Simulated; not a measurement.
# Molecular dynamics of Cs$_{4}$Li$_{3}$S$_{4}$O$_{16}$, charge -1

Input:

```yaml
crystal:
  lattice:
    - [5.553649, 0.0, 0.0]
    - [0.0, 9.251703, 0.0]
    - [-5.510587, 0.0, 9.586093]
  atoms:
    - { symbol: Cs, position: [0.957971, 0.500472, 0.21549] }
    - { symbol: Cs, position: [0.042029, 0.000472, 0.28451] }
    - { symbol: Cs, position: [0.042029, 0.499528, 0.78451] }
    - { symbol: Cs, position: [0.957971, 0.999528, 0.71549] }
    - { symbol: Li, position: [0.339648, 0.825303, 0.085866] }
    - { symbol: Li, position: [0.660352, 0.325303, 0.414134] }
    - { symbol: Li, position: [0.660352, 0.174697, 0.914134] }
    - { symbol: S, position: [0.67096, 0.699896, 0.417188] }
    - { symbol: S, position: [0.32904, 0.199896, 0.082812] }
    - { symbol: S, position: [0.32904, 0.300104, 0.582812] }
    - { symbol: S, position: [0.67096, 0.800104, 0.917188] }
    - { symbol: O, position: [0.464983, 0.754555, 0.458032] }
    - { symbol: O, position: [0.535017, 0.254555, 0.041968] }
    - { symbol: O, position: [0.535017, 0.245445, 0.541968] }
    - { symbol: O, position: [0.464983, 0.745445, 0.958032] }
    - { symbol: O, position: [0.6548, 0.961796, 0.905573] }
    - { symbol: O, position: [0.3452, 0.461796, 0.594427] }
    - { symbol: O, position: [0.3452, 0.038204, 0.094427] }
    - { symbol: O, position: [0.6548, 0.538204, 0.405573] }
    - { symbol: O, position: [0.959696, 0.754247, 0.026884] }
    - { symbol: O, position: [0.040304, 0.254247, 0.473116] }
    - { symbol: O, position: [0.040304, 0.245753, 0.973116] }
    - { symbol: O, position: [0.959696, 0.745753, 0.526884] }
    - { symbol: O, position: [0.606052, 0.735849, 0.779131] }
    - { symbol: O, position: [0.393948, 0.235849, 0.720869] }
    - { symbol: O, position: [0.393948, 0.264151, 0.220869] }
    - { symbol: O, position: [0.606052, 0.764151, 0.279131] }
total_charge: -1
basis:
  ecutwfc: 420.0
kpoints:
  mp_grid: { grid: [2, 1, 1] }
hamiltonian:
  xc: lda
scf:
  occupations: { method: fermi_dirac, width: 0.05 }
  lower_state_search: "off"
md:
  timestep: 1
  n_steps: 170
  ensemble: nvt_langevin
  temperature: 500.0
  initial_velocities: maxwell_boltzmann
  seed: 730079
  friction: 0.005
```

Launched with:

```bash
$ dft run input.yaml --threads 1 --pin off --max-ram 3072MiB --backend cpu --events-out ev --progress --plain --runs-dir out
```

It starts from an unrelaxed structure (largest force component 2.36 eV/Å).

Output, in part (step lines):

```
md step     0: t =     0.00 fs  T =   481.5 K  F+E_penalty+E_count = -34992.67580401 eV  E_kin = 1.680380 eV  (11 SCF iters)
md step     1: t =     1.00 fs  T =   480.6 K  F+E_penalty+E_count = -34992.63924351 eV  E_kin = 1.677447 eV  (8 SCF iters)
md step     2: t =     2.00 fs  T =   463.1 K  F+E_penalty+E_count = -34992.58627408 eV  E_kin = 1.616123 eV  (8 SCF iters)
md step     3: t =     3.00 fs  T =   434.6 K  F+E_penalty+E_count = -34992.52127620 eV  E_kin = 1.516737 eV  (8 SCF iters)
md step     4: t =     4.00 fs  T =   421.6 K  F+E_penalty+E_count = -34992.44743954 eV  E_kin = 1.471410 eV  (8 SCF iters)
md step     5: t =     5.00 fs  T =   388.1 K  F+E_penalty+E_count = -34992.37161034 eV  E_kin = 1.354476 eV  (6 SCF iters)
md step     6: t =     6.00 fs  T =   375.9 K  F+E_penalty+E_count = -34992.30454309 eV  E_kin = 1.312019 eV  (6 SCF iters)
md step     7: t =     7.00 fs  T =   363.9 K  F+E_penalty+E_count = -34992.25068661 eV  E_kin = 1.270149 eV  (6 SCF iters)
[... lines left out ...]
md step   170: t =   170.00 fs  T =   415.3 K  F+E_penalty+E_count = -34992.47089864 eV  E_kin = 1.449484 eV  (9 SCF iters)
```

The steps, from the saved trajectory:

| time (fs) | T (K) | potential energy less start (eV) |
| --- | --- | --- |
| 0.0 | 481 | 0.000 |
| 5.0 | 388 | 0.304 |
| 10.0 | 360 | 0.468 |
| 15.0 | 395 | 0.370 |
| 20.0 | 260 | 0.762 |
| 25.0 | 341 | 0.566 |
| 30.0 | 410 | 0.366 |
| 35.0 | 356 | 0.635 |
| 40.0 | 395 | 0.471 |
| 45.0 | 523 | 0.075 |
| 50.0 | 396 | 0.464 |
| 55.0 | 461 | 0.363 |
| 60.0 | 467 | 0.360 |
| 65.0 | 366 | 0.681 |
| 70.0 | 409 | 0.555 |
| 75.0 | 434 | 0.443 |
| 80.0 | 389 | 0.650 |
| 85.0 | 446 | 0.346 |
| 90.0 | 415 | 0.546 |
| 95.0 | 338 | 0.956 |
| 100.0 | 462 | 0.533 |
| 105.0 | 388 | 0.659 |
| 110.0 | 308 | 0.904 |
| 115.0 | 531 | 0.299 |
| 120.0 | 488 | 0.374 |
| 125.0 | 381 | 0.659 |
| 130.0 | 490 | 0.357 |
| 135.0 | 476 | 0.390 |
| 140.0 | 430 | 0.505 |
| 145.0 | 465 | 0.364 |
| 150.0 | 476 | 0.311 |
| 155.0 | 479 | 0.230 |
| 160.0 | 453 | 0.261 |
| 165.0 | 417 | 0.149 |
| 170.0 | 415 | 0.205 |

The run went to its last step. The mean temperature of the second half is 13 % below the set value. A run of 0.17 ps of so small a system gives no equilibrium averages. Limits of this set-up: coarse k mesh, charged cell in a uniform background, uncorrected.

Mean squared displacements from the first frame to the last, about the centre of mass: Cs 0.09 Å², Li 0.08 Å², S 0.12 Å², O 0.21 Å².

Last frame:

```xyz
27
Lattice="5.5536 0.0000 0.0000 0.0000 9.2517 0.0000 -5.5106 0.0000 9.5861" Properties=species:S:1:pos:R:3
Cs 3.960 4.859 2.401
Cs -1.300 0.023 2.635
Cs -4.122 4.822 7.586
Cs 1.456 8.976 6.716
Li 1.467 7.435 0.735
Li 1.141 2.822 3.684
Li -1.401 1.465 8.832
S 1.274 6.547 3.686
S 1.460 1.644 0.714
S -1.726 2.436 5.633
S -1.262 7.501 9.055
O -0.146 7.012 3.744
O 2.747 2.219 0.307
O -0.378 2.232 5.046
O -2.655 6.829 9.085
O -1.633 8.926 8.902
O -1.930 3.894 5.949
O 1.527 0.180 0.895
O 1.137 5.039 3.440
O 5.054 7.362 0.716
O -2.809 1.924 4.738
O -5.130 2.016 9.331
O 2.002 6.929 4.821
O -0.461 6.990 7.934
O -1.728 1.641 6.939
O 1.080 2.267 2.048
O 2.022 7.121 2.508
```

Time of the run: 16 min on 1 thread of Arm Neoverse V1, on a shared host, peak memory 0.76 GiB.
